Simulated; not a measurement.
**Ta2N: Cl on a N site**

Aim: put Cl on a N site into a supercell of Ta2N, relax it, and see where its spin, its levels and any extra charge sit.

Program: an electronic-structure code. Level of theory: DFT PBE, scalar-relativistic, plane waves, PAW. These are calculated values, not measurements.

**1. Starting point**

It takes space group P-31m (No. 162, trigonal). The conventional cell has a = 5.297 Å, b = 5.297 Å, c = 4.939 Å, α = 90.00°, β = 90.00°, γ = 120.00°. Ta (site symmetry m) has 3 N at 2.15 to 2.16 Å as nearest neighbours. N (site symmetry 32) has 6 Ta at 2.16 Å as nearest neighbours. N (site symmetry -3m) has 6 Ta at 2.15 Å as nearest neighbours.

As a file:

```xyz
54
Lattice="7.9449 4.5870 0.0000 -7.9449 4.5870 0.0000 0.0000 0.0000 9.8784" Properties=species:S:1:pos:R:3 pbc="T T T"
Ta   -3.5319    3.0566    3.7223
Ta   -3.5319    3.0566    8.6614
Ta    1.7647    3.0566    3.7223
Ta    1.7647    3.0566    8.6614
Ta   -0.8836    7.6435    3.7223
Ta   -0.8836    7.6435    8.6614
Ta   -0.8836    1.5304    3.7223
Ta   -0.8836    1.5304    8.6614
Ta   -3.5319    6.1174    3.7223
Ta   -3.5319    6.1174    8.6614
Ta    1.7647    6.1174    3.7223
Ta    1.7647    6.1174    8.6614
Ta   -6.1777    4.5870    3.7223
Ta   -6.1777    4.5870    8.6614
Ta   -0.8811    4.5870    3.7223
Ta   -0.8811    4.5870    8.6614
Ta    4.4154    4.5870    3.7223
Ta    4.4154    4.5870    8.6614
Ta    0.8836    1.5304    1.2169
Ta    0.8836    1.5304    6.1561
Ta   -1.7647    6.1174    1.2169
Ta   -1.7647    6.1174    6.1561
Ta    3.5319    6.1174    1.2169
Ta    3.5319    6.1174    6.1561
Ta   -1.7647    3.0566    1.2169
Ta   -1.7647    3.0566    6.1561
Ta    3.5319    3.0566    1.2169
Ta    3.5319    3.0566    6.1561
Ta    0.8836    7.6435    1.2169
Ta    0.8836    7.6435    6.1561
Ta   -4.4154    4.5870    1.2169
Ta   -4.4154    4.5870    6.1561
Ta    0.8811    4.5870    1.2169
Ta    0.8811    4.5870    6.1561
Ta    6.1777    4.5870    1.2169
Ta    6.1777    4.5870    6.1561
N    -2.6483    1.5290    2.4696
N    -2.6483    1.5290    7.4088
N     2.6483    1.5290    2.4696
N     2.6483    1.5290    7.4088
N     0.0000    6.1160    2.4696
N     0.0000    6.1160    7.4088
N    -5.2966    3.0580    2.4696
N    -5.2966    3.0580    7.4088
N     0.0000    3.0580    2.4696
N     0.0000    3.0580    7.4088
N     5.2966    3.0580    2.4696
N     5.2966    3.0580    7.4088
N     0.0000    0.0000    0.0000
N     0.0000    0.0000    4.9392
N    -2.6483    4.5870    0.0000
N    -2.6483    4.5870    4.9392
N     2.6483    4.5870    0.0000
N     2.6483    4.5870    4.9392
```

The runs take a perfect supercell of 54 atoms; the defect goes to fractional position (0.000, 0.333, 0.250).

**2. The perfect supercell**

input.yaml

```yaml
crystal:
  lattice:
    - [7.944858, 4.586966, 0.0]
    - [-7.944858, 4.586966, 0.0]
    - [0.0, 0.0, 9.878365]
  atoms:
    - { symbol: Ta, position: [0.110908, 0.555454, 0.376809] }
    - { symbol: Ta, position: [0.110908, 0.555454, 0.876809] }
    - { symbol: Ta, position: [0.444241, 0.222121, 0.376809] }
    - { symbol: Ta, position: [0.444241, 0.222121, 0.876809] }
    - { symbol: Ta, position: [0.777574, 0.888787, 0.376809] }
    - { symbol: Ta, position: [0.777574, 0.888787, 0.876809] }
    - { symbol: Ta, position: [0.111213, 0.222426, 0.376809] }
    - { symbol: Ta, position: [0.111213, 0.222426, 0.876809] }
    - { symbol: Ta, position: [0.444546, 0.889092, 0.376809] }
    - { symbol: Ta, position: [0.444546, 0.889092, 0.876809] }
    - { symbol: Ta, position: [0.777879, 0.555759, 0.376809] }
    - { symbol: Ta, position: [0.777879, 0.555759, 0.876809] }
    - { symbol: Ta, position: [0.111213, 0.888787, 0.376809] }
    - { symbol: Ta, position: [0.111213, 0.888787, 0.876809] }
    - { symbol: Ta, position: [0.444546, 0.555454, 0.376809] }
    - { symbol: Ta, position: [0.444546, 0.555454, 0.876809] }
    - { symbol: Ta, position: [0.777879, 0.222121, 0.376809] }
    - { symbol: Ta, position: [0.777879, 0.222121, 0.876809] }
    - { symbol: Ta, position: [0.222426, 0.111213, 0.123191] }
    - { symbol: Ta, position: [0.222426, 0.111213, 0.623191] }
    - { symbol: Ta, position: [0.555759, 0.777879, 0.123191] }
    - { symbol: Ta, position: [0.555759, 0.777879, 0.623191] }
    - { symbol: Ta, position: [0.889092, 0.444546, 0.123191] }
    - { symbol: Ta, position: [0.889092, 0.444546, 0.623191] }
    - { symbol: Ta, position: [0.222121, 0.444241, 0.123191] }
    - { symbol: Ta, position: [0.222121, 0.444241, 0.623191] }
    - { symbol: Ta, position: [0.555454, 0.110908, 0.123191] }
    - { symbol: Ta, position: [0.555454, 0.110908, 0.623191] }
    - { symbol: Ta, position: [0.888787, 0.777574, 0.123191] }
    - { symbol: Ta, position: [0.888787, 0.777574, 0.623191] }
    - { symbol: Ta, position: [0.222121, 0.777879, 0.123191] }
    - { symbol: Ta, position: [0.222121, 0.777879, 0.623191] }
    - { symbol: Ta, position: [0.555454, 0.444546, 0.123191] }
    - { symbol: Ta, position: [0.555454, 0.444546, 0.623191] }
    - { symbol: Ta, position: [0.888787, 0.111213, 0.123191] }
    - { symbol: Ta, position: [0.888787, 0.111213, 0.623191] }
    - { symbol: "N", position: [0.0, 0.333333, 0.25] }
    - { symbol: "N", position: [0.0, 0.333333, 0.75] }
    - { symbol: "N", position: [0.333333, 0.0, 0.25] }
    - { symbol: "N", position: [0.333333, 0.0, 0.75] }
    - { symbol: "N", position: [0.666667, 0.666667, 0.25] }
    - { symbol: "N", position: [0.666667, 0.666667, 0.75] }
    - { symbol: "N", position: [0.0, 0.666667, 0.25] }
    - { symbol: "N", position: [0.0, 0.666667, 0.75] }
    - { symbol: "N", position: [0.333333, 0.333333, 0.25] }
    - { symbol: "N", position: [0.333333, 0.333333, 0.75] }
    - { symbol: "N", position: [0.666667, 0.0, 0.25] }
    - { symbol: "N", position: [0.666667, 0.0, 0.75] }
    - { symbol: "N", position: [0.0, 0.0, 0.0] }
    - { symbol: "N", position: [0.0, 0.0, 0.5] }
    - { symbol: "N", position: [0.333333, 0.666667, 0.0] }
    - { symbol: "N", position: [0.333333, 0.666667, 0.5] }
    - { symbol: "N", position: [0.666667, 0.333333, 0.0] }
    - { symbol: "N", position: [0.666667, 0.333333, 0.5] }
basis:
  ecutwfc: 420
  fft_grid_basis: typed
kpoints:
  mp_grid: { grid: [3, 3, 1] }
hamiltonian:
  xc: pbe
  pseudopotentials: { kind: paw }
scf:
  occupations: { method: gaussian, width: 0.05 }
output:
  forces: true
  stress: false
  eigenvalues: true
  bader: false
  write_density: true
  volumetric_format: npy
```

Started as:

```bash
dft run input.yaml --threads 8 --pin off --max-ram 16384MiB --backend cpu --events-out ev --progress --plain --runs-dir out
```

The program printed, cut to the lines that bear on the results:

```text
Warning: the atoms were moved onto the symmetric positions of the space group found under crystal.symmetry.tolerance 1.0e-5 (fractional; no operation is sought that the atoms, as they stand in a round, miss by more than twice it, and no atom is moved by as much as it), and the run uses [...]
Warning: RAYON_NUM_THREADS=8 ignored (pool sized by the plan → 8); use --threads N
[...]
Pseudopotentials: kind: paw
Pseudopotential: Ta, paw, valence charge 13, recommended cutoff 420 eV (normal), Ta.paw
Pseudopotential: N, paw, valence charge 5, recommended cutoff 420 eV (normal), N.paw
Functional definition: PBE
[...]
Crystal: 54 atoms, lattice volume = 719.990 Å³
Basis set: ecut = 420 eV, 14121 PW (Γ), exchange–correlation on 128×128×144 points (8 copies of the dense FFT grid, shifted against one another)
[...]
SCF iter   7: F=-364522.156531 eV  HF=-364522.156531 eV  |F-HF|=3.14e-9  |Δ(HF+E_count)|=   1.72e-8  Δρ=1.08e-6  dr2=8.45e-9  ethr=1.79e-11  ⟨swp⟩=11.3  Hψ=4025  notcnv=0
[...]
SCF converged after 7 iterations
Free energy (F): -364522.156531 eV
[...]
E sigma→0 (E₀):  -364522.145088 eV
Entropy (-TS):   -0.022885 eV (-0.424 meV/atom)
Fermi energy:    19.819871 eV
[...]
--- Forces (eV/Å), atoms counted from 1 ---
  atom   1  Ta     0.19340259     0.33498310    -0.03150855
  atom   2  Ta     0.19340259     0.33498310    -0.03150855
  atom   3  Ta     0.19340259     0.33498310    -0.03150855
  atom   4  Ta     0.19340259     0.33498310    -0.03150855
  atom   5  Ta     0.19340259     0.33498310    -0.03150855
  atom   6  Ta     0.19340259     0.33498310    -0.03150855
  atom   7  Ta     0.19340259    -0.33498310    -0.03150855
  atom   8  Ta     0.19340259    -0.33498310    -0.03150855
[...]
--- Band table (eV) ---
[...]
```

Run time: 7.5 s. Hardware: 8 threads of Arm Neoverse V2, shared host; peak memory 3.4 GiB.

**3. Relaxing the defect cell**


input.yaml: that of step 2 with these lines changed.

```diff
@@ -6,3 +6,3 @@
   atoms:
-    - { symbol: Ta, position: [0.110908, 0.555454, 0.376809] }
+    - { symbol: Ta, position: [0.1123682361, 0.5554300921, 0.3807500039], spin: 0.5 }
     - { symbol: Ta, position: [0.110908, 0.555454, 0.876809] }
@@ -12,3 +12,3 @@
     - { symbol: Ta, position: [0.777574, 0.888787, 0.876809] }
-    - { symbol: Ta, position: [0.111213, 0.222426, 0.376809] }
+    - { symbol: Ta, position: [0.1152109232, 0.221569591, 0.3794122689], spin: 0.5 }
     - { symbol: Ta, position: [0.111213, 0.222426, 0.876809] }
@@ -22,3 +22,3 @@
     - { symbol: Ta, position: [0.444546, 0.555454, 0.876809] }
-    - { symbol: Ta, position: [0.777879, 0.222121, 0.376809] }
+    - { symbol: Ta, position: [0.7731081217, 0.2223925935, 0.374638259], spin: 0.5 }
     - { symbol: Ta, position: [0.777879, 0.222121, 0.876809] }
@@ -28,5 +28,5 @@
     - { symbol: Ta, position: [0.555759, 0.777879, 0.623191] }
-    - { symbol: Ta, position: [0.889092, 0.444546, 0.123191] }
+    - { symbol: Ta, position: [0.890354537, 0.4448344918, 0.1255006523], spin: 0.5 }
     - { symbol: Ta, position: [0.889092, 0.444546, 0.623191] }
-    - { symbol: Ta, position: [0.222121, 0.444241, 0.123191] }
+    - { symbol: Ta, position: [0.2259067941, 0.4483629179, 0.1224298524], spin: 0.5 }
     - { symbol: Ta, position: [0.222121, 0.444241, 0.623191] }
@@ -40,5 +40,5 @@
     - { symbol: Ta, position: [0.555454, 0.444546, 0.623191] }
-    - { symbol: Ta, position: [0.888787, 0.111213, 0.123191] }
+    - { symbol: Ta, position: [0.8887490559, 0.1138588494, 0.127692985], spin: 0.5 }
     - { symbol: Ta, position: [0.888787, 0.111213, 0.623191] }
-    - { symbol: "N", position: [0.0, 0.333333, 0.25] }
+    - { symbol: Cl, position: [0.0017155725, 0.3334943675, 0.2446382174], spin: 0.5 }
     - { symbol: "N", position: [0.0, 0.333333, 0.75] }
@@ -48,7 +48,7 @@
     - { symbol: "N", position: [0.666667, 0.666667, 0.75] }
-    - { symbol: "N", position: [0.0, 0.666667, 0.25] }
+    - { symbol: "N", position: [0.0024302777, 0.6668046633, 0.2536002519] }
     - { symbol: "N", position: [0.0, 0.666667, 0.75] }
-    - { symbol: "N", position: [0.333333, 0.333333, 0.25] }
+    - { symbol: "N", position: [0.3284747582, 0.3283411605, 0.2532134409] }
     - { symbol: "N", position: [0.333333, 0.333333, 0.75] }
-    - { symbol: "N", position: [0.666667, 0.0, 0.25] }
+    - { symbol: "N", position: [0.666321241, 0.001069054, 0.2497867125] }
     - { symbol: "N", position: [0.666667, 0.0, 0.75] }
@@ -60,2 +60,4 @@
     - { symbol: "N", position: [0.666667, 0.333333, 0.5] }
+magnetization:
+  spin_polarized: true
 basis:
@@ -73,5 +75,10 @@
   stress: false
-  eigenvalues: true
+  eigenvalues: false
   bader: false
-  write_density: true
+  write_density: false
   volumetric_format: npy
+  populations: true
+relax:
+  adjacent_minimum: "off"
+  max_steps: 30
+  f_tol: 0.05
```

Started as:

```bash
dft run input.yaml --threads 8 --pin off --max-ram 16384MiB --backend cpu --events-out ev --progress --plain --runs-dir out
```

The program printed:

```text
settings of this run that can trade accuracy for cost: output.eigenvalues: false. Do not mix this run's numbers with those of runs without the same settings; the input reference describes each key
Warning: RAYON_NUM_THREADS=8 ignored (pool sized by the plan → 8); use --threads N
Engine: dft, aarch64-unknown-linux-gnu
[... 2 set-up lines as earlier in the session ...]
Pseudopotential: Cl, paw, valence charge 7, recommended cutoff 420 eV (normal), Cl.paw
[... 2 set-up lines as earlier in the session ...]
  parameter kappa = 0.804
  parameter beta = 0.06672455060314922
  exchange = pbe_x(kappa = kappa, mu = beta*pi^2/3)
  correlation = pbe_c(beta = beta)
Crystal: 54 atoms, lattice volume = 719.990 Å³
Basis set: ecut = 420 eV, 14121 PW (Γ), exchange–correlation on 128×128×144 points (8 copies of the dense FFT grid, shifted against one another)
Bands: 339, of which v1, the nominal top of the filled ones, is band 280 counted from 1 (279 counted from 0)
Symmetry: 1 space group operations
Space group: P1 (ITA 1), of the structure as read, at distance tolerance 9.0e-5 Å
Magnetic group: BNS 1.1 (UNI 1), of the structure as read, at distance tolerance 9.0e-5 Å
k-points: 5 of 9 (time reversal used)
Non-local potential: Ta, projectors of the file, l = 0: 3, l = 1: 2, l = 2: 2, l = 3: 1
Non-local potential: Cl, projectors of the file, l = 0: 2, l = 1: 2, l = 2: 2
Non-local potential: N, projectors of the file, l = 0: 2, l = 1: 2, l = 2: 1
PAW form: soft (Blöchl's): semilocal exchange-correlation on the pseudo side does not see the compensation charge
PAW one-centre angular grid: Ta, 590 points (default); XC on 64 Gauss nodes
PAW one-centre angular grid: Cl, 110 points (default); XC on 64 Gauss nodes
PAW one-centre angular grid: N, 110 points (default); XC on 64 Gauss nodes
Initial density: superposition of atomic densities (chi_scale 0.1, normalization cell, long waves kept (reshape's long-wave potential 0.10 eV rms))
Starting moments: Σ|m| = 3.5 μB on 7 of 54 sites
Initial wavefunctions: pseudopotential atomic-orbital guess
Functional: x = pbe(κ = 0.804, μ = 0.2195149727645171), c = pbe(β = 0.06672455060314922)
SCF iter   1: F=—  HF=-365218.208649 eV  |F-HF|=—  |Δ(HF+E_count)|=         —  Δρ=2.84e-2 (↑2.84e-2 ↓2.36e-2)  dr2=5.16e1  dr2_m=1.86e-1  M=0.847 μB ∫|m|=1.298 μB  β_m=0.30  ethr=3.10e-3  ⟨swp⟩=5.4  Hψ=12772  notcnv=0  defer=118
Mixer restart at iter 1: flushing history
preconditioner: auto → Kerker (q_TF=auto, 2.616 Å⁻¹)  [metal: Δε(μ)=0.015 eV  Ē_g=8.080 eV  σ=0.050 eV  W_gap=0.16  n_scr=212 (ndim 8)  ℏωp=22.8 eV  f_vac=0.000  D(μ)=21.53/eV (n_scr^D=144)]
spin=Collinear: Kerker preconditioning applied to the charge; magnetization (m = ρ↑ − ρ↓) channel mixes plain (no charge-response kernel on spin).
SCF iter   2: F=—  HF=-365213.797467 eV  |F-HF|=—  |Δ(HF+E_count)|=    4.41e0  Δρ=2.15e-2 (↑2.15e-2 ↓1.81e-2)  dr2=3.04e1  dr2_m=1.04e-1  M=0.777 μB ∫|m|=1.134 μB  β_m=0.65  ethr=3.10e-3  ⟨swp⟩=2.0  Hψ=5181  notcnv=0  defer=282
SCF iter   3: F=—  HF=-365209.382129 eV  |F-HF|=—  |Δ(HF+E_count)|=    4.42e0  Δρ=4.24e-3 (↑3.89e-3 ↓4.24e-3)  dr2=9.76e-1  dr2_m=2.06e-3  M=0.277 μB ∫|m|=0.396 μB  β_m=0.76  ethr=3.10e-3  ⟨swp⟩=4.0  Hψ=6190  notcnv=0  defer=482
SCF iter   4: F=—  HF=-365209.465644 eV  |F-HF|=—  |Δ(HF+E_count)|=   8.35e-2  Δρ=2.03e-3 (↑1.76e-3 ↓2.03e-3)  dr2=2.82e-1  dr2_m=7.82e-4  M=0.192 μB ∫|m|=0.260 μB  β_m=0.88  ethr=1.74e-4  ⟨swp⟩=4.4  Hψ=6559  notcnv=0  defer=480
SCF iter   5: F=—  HF=-365209.408122 eV  |F-HF|=—  |Δ(HF+E_count)|=         —  Δρ=8.63e-4 (↑8.63e-4 ↓7.40e-4)  dr2=3.22e-2  dr2_m=1.50e-4  M=0.045 μB ∫|m|=0.065 μB  β_m=0.88  ethr=5.04e-5  ⟨swp⟩=2.4  Hψ=4866  notcnv=0  defer=480
SCF iter   6: F=—  HF=-365209.419037 eV  |F-HF|=—  |Δ(HF+E_count)|=   1.09e-2  Δρ=2.82e-4 (↑2.82e-4 ↓2.52e-4)  dr2=5.03e-3  dr2_m=1.65e-5  M=0.021 μB ∫|m|=0.029 μB  β_m=0.94  ethr=5.76e-6  ⟨swp⟩=2.0  Hψ=4754  notcnv=0  defer=480
[... 122 lines left out ...]
    - { symbol: Ta, position: [0.5549052954864147, 0.11327375389484903, 0.6268292764913985] }
    - { symbol: Ta, position: [0.8897601837691986, 0.7811273221950479, 0.12482981521269619] }
    - { symbol: Ta, position: [0.8899355184729789, 0.7772168171719112, 0.6226891106413521] }
    - { symbol: Ta, position: [0.22507706847838677, 0.7781465864168327, 0.1230327104541444] }
    - { symbol: Ta, position: [0.22514435827352053, 0.7785505030952634, 0.6268977264929908] }
    - { symbol: Ta, position: [0.5581968848276699, 0.443715199851477, 0.12484461515885648] }
    - { symbol: Ta, position: [0.5539909214032706, 0.4435253447503659, 0.622643684477456] }
    - { symbol: Ta, position: [0.8742480101968688, 0.09223311714515592, 0.11459325531765517] }
    - { symbol: Ta, position: [0.8899690623870605, 0.11038934132009792, 0.6251186821814875] }
    - { symbol: Cl, position: [0.00015795378965272056, 0.33342420008325097, 0.2502024210272631] }
    - { symbol: N, position: [6.509258642223292e-5, 0.3333633476988607, 0.7502109883172069] }
    - { symbol: N, position: [0.33342953881420667, 4.266388176535352e-5, 0.24889133524326845] }
    - { symbol: N, position: [0.3334250405578363, 5.503300145837109e-5, 0.7528737419445313] }
    - { symbol: N, position: [0.6667453854025092, 0.666750657215557, 0.2515730255278424] }
    - { symbol: N, position: [0.6667641938653072, 0.6666971362685968, 0.7475427394705373] }
    - { symbol: N, position: [9.946308801567216e-5, 0.6692017857112508, 0.25024591709447574] }
    - { symbol: N, position: [8.15385387520906e-5, 0.665757939812855, 0.7502054806326031] }
    - { symbol: N, position: [0.33584229864456844, 0.33334519783046973, 0.250200747722526] }
    - { symbol: N, position: [0.33249143468462333, 0.33338449957672417, 0.750224934007026] }
    - { symbol: N, position: [0.6642679826567199, -0.002416645023480213, 0.2502286236793675] }
    - { symbol: N, position: [0.6677039960008535, 0.0010078980038134566, 0.7502013233427541] }
    - { symbol: N, position: [0.0007895830017395121, -0.001235941945777083, -0.0025587970819506128] }
    - { symbol: N, position: [-0.0006207466163702081, -0.001894911425267637, 0.5029637229275513] }
    - { symbol: N, position: [0.3346870040599961, 0.6686569148786699, -0.0025391024687456136] }
    - { symbol: N, position: [0.33534913674479044, 0.6679677230038226, 0.502975181848845] }
    - { symbol: N, position: [0.6648206409462839, 0.3326963341672631, -0.0025112999122117205] }
    - { symbol: N, position: [0.6654716678769572, 0.33409333744563424, 0.5029443411020098] }
--- Löwdin populations: 54 sites ---
  site symbol       q [e]    m [muB]
     0     Ta     12.7329    -0.0000
     1     Ta     12.5800     0.0000
     2     Ta     12.5777    -0.0000
     3     Ta     12.5710     0.0000
     4     Ta     12.5818     0.0000
     5     Ta     12.5786     0.0000
     6     Ta     12.7329    -0.0000
     7     Ta     12.5799     0.0000
     8     Ta     12.5777     0.0000
     9     Ta     12.5710     0.0000
    10     Ta     12.5820    -0.0000
    11     Ta     12.5787     0.0000
    12     Ta     12.5775     0.0000
    13     Ta     12.5710    -0.0000
    14     Ta     12.5821     0.0000
    15     Ta     12.5786    -0.0000
    16     Ta     12.7330     0.0000
    17     Ta     12.5798     0.0000
    18     Ta     12.5820     0.0000
    19     Ta     12.5787     0.0000
    20     Ta     12.5776     0.0000
    21     Ta     12.5711     0.0000
    22     Ta     12.7329    -0.0000
    23     Ta     12.5799    -0.0000
    24     Ta     12.7329    -0.0000
    25     Ta     12.5800    -0.0000
    26     Ta     12.5819    -0.0000
    27     Ta     12.5785     0.0000
    28     Ta     12.5777     0.0000
    29     Ta     12.5709     0.0000
    30     Ta     12.5820     0.0000
    31     Ta     12.5787    -0.0000
    32     Ta     12.5776     0.0000
    33     Ta     12.5709    -0.0000
    34     Ta     12.7331    -0.0000
    35     Ta     12.5798    -0.0000
    36     Cl      6.5536     0.0000
    37      N      5.6463     0.0000
    38      N      5.6457     0.0000
    39      N      5.6427    -0.0000
    40      N      5.6457     0.0000
    41      N      5.6426    -0.0000
    42      N      5.6466    -0.0000
    43      N      5.6444     0.0000
    44      N      5.6466    -0.0000
    45      N      5.6444     0.0000
    46      N      5.6466    -0.0000
    47      N      5.6445    -0.0000
    48      N      5.5917     0.0000
    49      N      5.5917     0.0000
    50      N      5.5917     0.0000
    51      N      5.5916    -0.0000
    52      N      5.5917     0.0000
    53      N      5.5917     0.0000
  spilling = 0.007264 (of n_electrons = 560.000000)
settings of this run that can trade accuracy for cost: output.eigenvalues: false. Do not mix this run's numbers with those of runs without the same settings; the input reference describes each key
```


```
step  energy from step 1 (eV)  largest force component (eV/Å)
   1                    0.000                           4.878
   2                   -2.179                           0.447
   3                   -2.170                           0.542
   4                   -2.291                           0.062
   5                   -2.295                           0.012
```

[end of part 1 of 4]
